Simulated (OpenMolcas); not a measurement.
# SOGGA11/ANO-RCC-VDZP (DKH1) run of GeH3Br (SMILES [GeH3][Br])

Aim: the vertical ionisation energy of GeH3Br at SOGGA11/ANO-RCC-VDZP (DKH1), from 2 runs. 

The results are computed with OpenMolcas 26.06.

### Step 1. The molecule

GeH3Br has 5 atoms, charge 0, and is taken as a singlet. SMILES: `[GeH3][Br]`. The shape comes from GFN2-xTB, which is rough for such elements, and wasn't checked as a minimum.

Bond lengths: Ge1–Br2 2.258 Å, Ge1–H3 1.499 Å, Ge1–H4 1.499 Å, Ge1–H5 1.499 Å. Angles: Br2–Ge1–H3 107.3°, Br2–Ge1–H4 107.3°, Br2–Ge1–H5 107.3°, H3–Ge1–H4 111.6°, H3–Ge1–H5 111.6°, H4–Ge1–H5 111.6°.

### Step 2. The energy at SOGGA11/ANO-RCC-VDZP (DKH1)

File coord.xyz:

```xyz
5

Ge     0.135010     0.013270    -0.125310
Br    -1.515240    -0.149270     1.407440
H      0.126030     1.420170    -0.641380
H     -0.167870    -0.973790    -1.211440
H      1.422080    -0.310370     0.570690
```

File job.input:

```
* BrGeH3 Kohn-Sham DFT

&GATEWAY
 COORD=coord.xyz
 BASIS=ANO-RCC-VDZP
 GROUP=NoSym

&SEWARD
 RELATIVISTIC=R01O00
 EXPERT

&SCF
 KSDFT=2
 1.0 GGA_X_SOGGA11
 1.0 GGA_C_SOGGA11
 PRORBITALS=1 1
```

Run with:

```console
$ export MOLCAS_MEM=1860
$ pymolcas job.input > job.log
```

What it wrote:

```text
--- Start Module: gateway ---

                                              &GATEWAY

                       available to each process: 1.9 GB of memory, 1 thread

++    Symmetry information:
      ---------------------

                    Character Table for C1

                             E
                    a        1  x, y, xy, Rz, z, xz, Ry, yz, Rx, I
--

++    Basis set information:
      ----------------------

      Basis set label: GE.ANO-RCC...5S4P2D.

      Electronic valence basis set:
      ------------------
      Associated Effective Charge  32.000000 au
      Associated Actual Charge     32.000000 au
      Nuclear Model: Point charge

      Shell  nPrim  nBasis  Cartesian Spherical Contaminant
         s      20       5        X
         p      17       4        X
         d      11       2                 X

      Basis set label: BR.ANO-RCC...5S4P2D.

      Electronic valence basis set:
      ------------------
      Associated Effective Charge  35.000000 au
      Associated Actual Charge     35.000000 au
      Nuclear Model: Point charge

      Shell  nPrim  nBasis  Cartesian Spherical Contaminant
         s      20       5        X
         p      17       4        X
         d      11       2                 X

      Basis set label: H.ANO-RCC...2S1P.

      Electronic valence basis set:
      ------------------
      Associated Effective Charge   1.000000 au
      Associated Actual Charge      1.000000 au
      Nuclear Model: Point charge

      Shell  nPrim  nBasis  Cartesian Spherical Contaminant
         s       8       2        X
         p       4       1        X
--

++    Molecular structure info:
      -------------------------

                    ************************************************
                    **** Cartesian Coordinates / bohr, angstrom ****
                    ************************************************

     Center  Label                x              y              z                     x              y              z
        1      GE1              0.255132       0.025077      -0.236802              0.135010       0.013270      -0.125310
        2      BR2             -2.863389      -0.282079       2.659676             -1.515240      -0.149270       1.407440
        3      H3               0.238162       2.683732      -1.212033              0.126030       1.420170      -0.641380
        4      H4              -0.317228      -1.840196      -2.289290             -0.167870      -0.973790      -1.211440
        5      H5               2.687342      -0.586514       1.078448              1.422080      -0.310370       0.570690

                    ***************************************
                    *    InterNuclear Distances / bohr    *
                    ***************************************

               1 GE1           2 BR2           3 H3            4 H4            5 H5
    1 GE1      0.000000
    2 BR2      4.267212        0.000000
    3 H3       2.831928        5.779774        0.000000
    4 H4       2.831881        5.779526        4.683468        0.000000
    5 H5       2.831884        5.779582        4.683940        4.684103        0.000000

                    *******************************************
                    *    InterNuclear Distances / angstrom    *
                    *******************************************

               1 GE1           2 BR2           3 H3            4 H4            5 H5
    1 GE1      0.000000
    2 BR2      2.258111        0.000000
    3 H3       1.498592        3.058525        0.000000
    4 H4       1.498567        3.058394        2.478385        0.000000
    5 H5       1.498569        3.058423        2.478634        2.478720        0.000000

                    **************************************
                    *    Valence Bond Angles / degree    *
                    **************************************
                          Atom centers                 Phi
                      3 H3       1 GE1      4 H4       111.57
                      3 H3       1 GE1      5 H5       111.58
                      4 H4       1 GE1      5 H5       111.59
--

            Nuclear Potential Energy            315.17374601 au

--- Stop Module: gateway /rc=_RC_ALL_IS_WELL_ ---

--- Start Module: seward ---

                                              &SEWARD

                       available to each process: 1.9 GB of memory, 1 thread

 ###############################################################################
 ###    WARNING:  EXPERT option is ON!                                       ###
 ###############################################################################
               SEWARD will generate:
                  Multipole Moment integrals up to order  2
                  Kinetic Energy integrals
                  Nuclear Attraction integrals (point charge)
                  One-Electron Hamiltonian integrals
                  Velocity integrals
                  Relativistic Douglas-Kroll-Hess integrals:
                    - Parametrization         : OPT
                    - DKH order of Hamiltonian: 1
                    - DKH order of Properties : 0
                         - multipole moment operators
                         - electric potential operators
                         - contact operators
                  Orbital angular momentum around ( -1.3120  -0.1293   1.2187 )
                  Velocity quadrupole around ( -1.3120  -0.1293   1.2187 )
                  Atomic mean-field integrals
                  Two-Electron Repulsion integrals

                   Integrals are discarded if absolute value <: 1.00E-14
                   Integral cutoff threshold is set to       <: 1.00E-16

            Nuclear Potential Energy            315.17374601 au

      Basis set specifications :
      Symmetry species         a
      Basis functions           69

--- Stop Module: seward /rc=_RC_ALL_IS_WELL_ ---
--- Module seward spent 10 seconds ---

--- Start Module: scf ---

                                                &SCF

                       available to each process: 1.9 GB of memory, 1 thread

 ###############################################################################
 ###     Minimized-density-differences option turned off!                    ###
 ###############################################################################
++    Input section:
      --------------

      Header of the integral files:

      Cartesian coordinates in angstrom:
      -----------------------------------------------------
      No.  Label        X            Y            Z
      -----------------------------------------------------
       1   GE1        0.13501000   0.01327000  -0.12531000
       2   BR2       -1.51524000  -0.14927000   1.40744000
       3   H3         0.12603000   1.42017000  -0.64138000
       4   H4        -0.16787000  -0.97379000  -1.21144000
       5   H5         1.42208000  -0.31037000   0.57069000
      -----------------------------------------------------
      Nuclear repulsion energy =  315.17374601
--

++    Orbital specifications:
      -----------------------

      Symmetry species               1
                                     a
      Frozen orbitals                0
      Occupied orbitals             35
      Secondary orbitals            34
      Deleted orbitals               0
      Total number of orbitals      69
      Number of basis functions     69
--

      Molecular charge                           0.000

      Numerical integration parameters
      --------------------------------
      Radial quadrature type:                         MHL
      Size of radial grid:                            75
      Lebedev angular grid:                           29
      Angular grid pruned with the crowding factor:  3.00E+00
                                 and fading factor:  6.00E+00
      Screening threshold for integral computation:   1.00E-11
      Radial quadrature accuracy:                     1.00E-25
      Maximum batch size:                             128
      AO values are stored on disk
      The same grid will be used for all iterations.

      DFT functional specifications
      -----------------------------
      Using Libxc version: 6.2.2
      Please cite the following reference:
      S. Lehtola, C. Steigemann, M. J.T. Oliveira, and M. A.L. Marques.,  SoftwareX 7, 1–5 (2018) doi:10.1016/j.softx.2017.11.002

      * Second-order generalized gradient approximation 2011
      * Second-order generalized gradient approximation 2011

++    Optimization specifications:
      ----------------------------

      SCF Algorithm: Conventional
      D(i)-D(i-1) density differences are used
      Number of density matrices in core                 5
      Maximum number of NDDO SCF iterations            400
      Maximum number of HF SCF iterations              400
      Threshold for SCF energy change             1.00E-09
      Threshold for density matrix                1.00E-04
      Threshold for Fock matrix                   1.50E-04
      Threshold for linear dependence             1.00E-09
      Threshold at which DIIS is turned on        1.50E-01
      Maximum depth in the DIIS procedure                5
      Maximum depth in the BFGS Hessian update          30
      Threshold at which QNR/C2DIIS is turned on  7.50E-02
      Threshold for Norm(delta) (QNR/C2DIIS)      1.00E-03
      All orbitals punched on: SCFORB
--

      Input vectors read from INPORB
      Orbital file label: *Guess orbitals

++ Convergence information
                                   [...]      iterations: Energy and convergence statistics

Iter     Tot. [...]      One-elec.       Two-elec.     Energy      Max Dij or  Max Fij      DNorm      TNorm      AccCon     Time
         Energy          Energy          Energy        Change      Delta Norm                                                in Sec.

 The total and one-electron energies are shifted by a value of      4000. a.u.

   1  -718.896454198 -3355.208845895  2321.138645682   0.00E+00    3.93E-01*   2.41E-01*    1.17E+01   4.70E+02   None         0.
   2  -718.898653721 -3373.105248779  2339.032849044  -2.20E-03*   2.34E-01*   6.52E-02*    2.04E+00   4.71E+02   EDIIS        0.
   3  -719.088791443 -3361.541071561  2327.278534103  -1.90E-01*   2.75E-01*   4.70E-02*    8.33E-01   4.70E+02   EDIIS        0.
   4  -719.060865093 -3365.786450009  2331.551838902   2.79E-02*   5.15E-02*   2.21E-02*    1.06E+00   4.71E+02   EDIIS        0.
   5  -719.103357444 -3363.789377697  2329.512274238  -4.25E-02*   1.45E-02*   6.91E-03*    1.96E-01   4.70E+02   c2DIIS       0.
   6  -719.104837937 -3362.998976180  2328.720392228  -1.48E-03*   1.69E-02*   3.39E-03*    6.74E-02   4.70E+02   QNRc2DIIS    0.
   7  -719.104742020 -3363.383976494  2329.105488459   9.59E-05*   9.99E-03*   5.11E-03*    8.83E-02   4.70E+02   QNRc2DIIS    0.
   8  -719.104945231 -3363.205113774  2328.926422528  -2.03E-04*   8.84E-04    6.51E-04*    5.30E-02   4.70E+02   QNRc2DIIS    0.
   9  -719.104947471 -3363.156564948  2328.877871462  -2.24E-06*   1.52E-04    1.36E-04     3.84E-03   4.70E+02   QNRc2DIIS    0.
  10  -719.104947557 -3363.172615400  2328.893921828  -8.63E-08*   2.01E-05    1.08E-05     6.36E-04   4.70E+02   QNRc2DIIS    0.
  11  -719.104947558 -3363.172097460  2328.893403887  -5.57E-10    6.99E-06    6.00E-06     1.31E-04   4.70E+02   QNRc2DIIS    0.

       Convergence after  11 Iterations
--

 *****************************************************************************************************************************
 *                                             SCF/KS-DFT Program, Final results                                             *
 *                                                       Final Results                                                       *
 *****************************************************************************************************************************

::    Total KS-DFT energy                           -4719.1049475579
      One-electron energy                           -7363.1720974596
      Two-electron energy                            2328.8934038867
      Nuclear repulsion energy                        315.1737460149
      Kinetic energy (interpolated)                  5025.5677066265
      Virial theorem                                    0.9390192756
      Total spin, S(S+1)                                0.0000000000
      Total spin, S                                     0.0000000000
      Max non-diagonal density matrix element           0.0000036866
      Max non-diagonal Fock matrix element              0.0000029006

      All orbitals with orbital energies smaller than  E(LUMO)+0.5 are printed

++    Molecular orbitals:
      -------------------

      Title: RKS-DFT orbitals

      Molecular orbitals for symmetry species 1: a

          Orbital            1         2         3         4         5         6         7         8         9        10
          Energy         -492.1473 -404.6169  -63.8895  -56.1507  -56.1479  -56.1479  -50.5517  -44.0565  -44.0544  -44.0544
          Occ. No.          2.0000    2.0000    2.0000    2.0000    2.0000    2.0000    2.0000    2.0000    2.0000    2.0000

          Orbital           11        12        13        14        15        16        17        18        19        20
          Energy           -8.7646   -6.3543   -6.3437   -6.3436   -6.2104   -4.2462   -4.2402   -4.2402   -2.4065   -2.4034
          Occ. No.          2.0000    2.0000    2.0000    2.0000    2.0000    2.0000    2.0000    2.0000    2.0000    2.0000

          Orbital           21        22        23        24        25        26        27        28        29        30
          Energy           -2.4033   -2.3951   -2.3950   -1.0625   -1.0589   -1.0589   -1.0542   -1.0542   -0.7374   -0.5333
          Occ. No.          2.0000    2.0000    2.0000    2.0000    2.0000    2.0000    2.0000    2.0000    2.0000    2.0000

          Orbital           31        32        33        34        35        36        37        38        39        40
          Energy           -0.3444   -0.3443   -0.3375   -0.2601   -0.2597   -0.0459    0.0011    0.0372    0.0374    0.2035
          Occ. No.          2.0000    2.0000    2.0000    2.0000    2.0000    0.0000    0.0000    0.0000    0.0000    0.0000

          Orbital           41        42        43        44        45        46        47        48        49        50
          Energy            0.2122    0.2150    0.2637    0.2813    0.3189    0.3213    0.3763    0.3764    0.4101    0.4103
          Occ. No.          0.0000    0.0000    0.0000    0.0000    0.0000    0.0000    0.0000    0.0000    0.0000    0.0000

--

++    Molecular charges:
      ------------------

      Mulliken charges per centre and basis function type
      ---------------------------------------------------

                GE1     BR2     H3      H4      H5
      1s       2.0000  2.0000  1.1347  1.1344  1.1341
      2s       2.0001  2.0000 -0.0195 -0.0195 -0.0196
      2px      2.0000  2.0000  0.0042  0.0055  0.0176
      2pz      2.0000  2.0000  0.0060  0.0136  0.0096
      2py      2.0000  2.0000  0.0221  0.0131  0.0050
      3s       1.9961  1.9984  0.0000  0.0000  0.0000
      3px      2.0002  2.0001  0.0000  0.0000  0.0000
      3pz      2.0002  2.0001  0.0000  0.0000  0.0000
      3py      2.0000  2.0000  0.0000  0.0000  0.0000
      4s       1.1502  1.9958  0.0000  0.0000  0.0000
      3d2+     1.9901  1.9998  0.0000  0.0000  0.0000
      3d1+     1.9924  1.9999  0.0000  0.0000  0.0000
      3d0      1.9958  1.9998  0.0000  0.0000  0.0000
      3d1-     1.9907  1.9998  0.0000  0.0000  0.0000
      3d2-     1.9960  1.9998  0.0000  0.0000  0.0000
      4px      0.6194  1.6804  0.0000  0.0000  0.0000
      4pz      0.6418  1.7180  0.0000  0.0000  0.0000
      4py      0.7848  1.9540  0.0000  0.0000  0.0000
      5s      -0.0065  0.0012  0.0000  0.0000  0.0000
      4d2+     0.0089  0.0078  0.0000  0.0000  0.0000
      4d1+     0.0072  0.0174  0.0000  0.0000  0.0000
      4d0      0.0047  0.0077  0.0000  0.0000  0.0000
      4d1-     0.0085  0.0050  0.0000  0.0000  0.0000
      4d2-     0.0030  0.0049  0.0000  0.0000  0.0000
      5px      0.0037 -0.0075  0.0000  0.0000  0.0000
      5pz      0.0030 -0.0074  0.0000  0.0000  0.0000
      5py     -0.0002 -0.0064  0.0000  0.0000  0.0000
      Total   31.1900 35.3686  1.1474  1.1472  1.1467

      N-E      0.8100 -0.3686 -0.1474 -0.1472 -0.1467

      Total electronic charge=   70.000000

      Total            charge=   -0.000000
--

++    Static properties:
      ------------------

      LoProp Charges per center

                   GE1      BR2      H3       H4       H5
      Nuclear     32.0000  35.0000   1.0000   1.0000   1.0000
      Electronic -31.6793 -35.2302  -1.0302  -1.0300  -1.0302

      Total        0.3207  -0.2302  -0.0302  -0.0300  -0.0302
--

++    Natural Bond Order analysis
      ---------------------------
      Based on LoProp computed density
      -------------------------------------------------------------------------------------
      Atom A       Atom B       Bond Order
      -------------------------------------------------------------------------------------
      NBO located      1.018 non-bonded electrons on atom GE1
      NBO located      1.013 non-bonded electrons on atom GE1
      NBO located      1.016 non-bonded electrons on atom GE1
      NBO located      1.003 non-bonded electrons on atom GE1
      NBO located      0.997 non-bonded electrons on atom GE1
      NBO located      0.997 non-bonded electrons on atom GE1
      NBO located      0.997 non-bonded electrons on atom GE1
      NBO located      1.001 non-bonded electrons on atom GE1
      NBO located      1.000 non-bonded electrons on atom GE1
      NBO located      1.000 non-bonded electrons on atom GE1
      NBO located      1.000 non-bonded electrons on atom GE1
      NBO located      1.000 non-bonded electrons on atom GE1
      NBO located      1.000 non-bonded electrons on atom GE1
      NBO located      1.000 non-bonded electrons on atom GE1
      NBO located      1.012 non-bonded electrons on atom BR2
      NBO located      0.984 non-bonded electrons on atom BR2
      NBO located      0.993 non-bonded electrons on atom BR2
      NBO located      1.000 non-bonded electrons on atom BR2
      NBO located      1.000 non-bonded electrons on atom BR2
      NBO located      1.000 non-bonded electrons on atom BR2
      NBO located      1.000 non-bonded electrons on atom BR2
      NBO located      1.000 non-bonded electrons on atom BR2
      NBO located      1.000 non-bonded electrons on atom BR2
      NBO located      1.000 non-bonded electrons on atom BR2
      NBO located      1.000 non-bonded electrons on atom BR2
      NBO located      1.000 non-bonded electrons on atom BR2
      NBO located      1.000 non-bonded electrons on atom BR2
      NBO located      1.000 non-bonded electrons on atom BR2
      NBO located      1.000 non-bonded electrons on atom BR2
      NBO located      1.000 non-bonded electrons on atom BR2
      The remaining    6.141 electrons are to be considered as diffuse
--

++    Molecular properties:
      ---------------------

      Charge (e):
                      =   -0.0000
      Dipole Moment (debye):
      Origin of the operator (angstrom)=   -0.6943   -0.0684    0.6449
                   X=  1.4453E+00               Y=  1.4779E-01               Z= -1.3401E+00           Total=  1.9765E+00
      Quadrupole Moment (debye*angstrom):
      Origin of the operator (angstrom)=   -0.6943   -0.0684    0.6449
                  XX= -3.6854E+01              XY=  1.1979E-01              XZ= -1.0754E+00              YY= -3.8015E+01
                  YZ= -9.3347E-02              ZZ= -3.7014E+01
      In traceless form (debye*angstrom)
                  XX=  6.6075E-01              XY=  1.7969E-01              XZ= -1.6131E+00              YY= -1.0811E+00
                  YZ= -1.4002E-01              ZZ=  4.2038E-01
--

--- Stop Module: scf /rc=_RC_ALL_IS_WELL_ ---
--- Module scf spent 4 seconds ---

.##################.
.# Happy landing! #.
.##################.

    Timing: Wall=15.08 User=13.71 System=1.30
```

Run time: 16 s. Hardware: 1 thread of Intel Xeon Platinum 8488C (Sapphire Rapids), shared host; peak memory 0.45 GiB.

(Continued in part 2 of 2.)
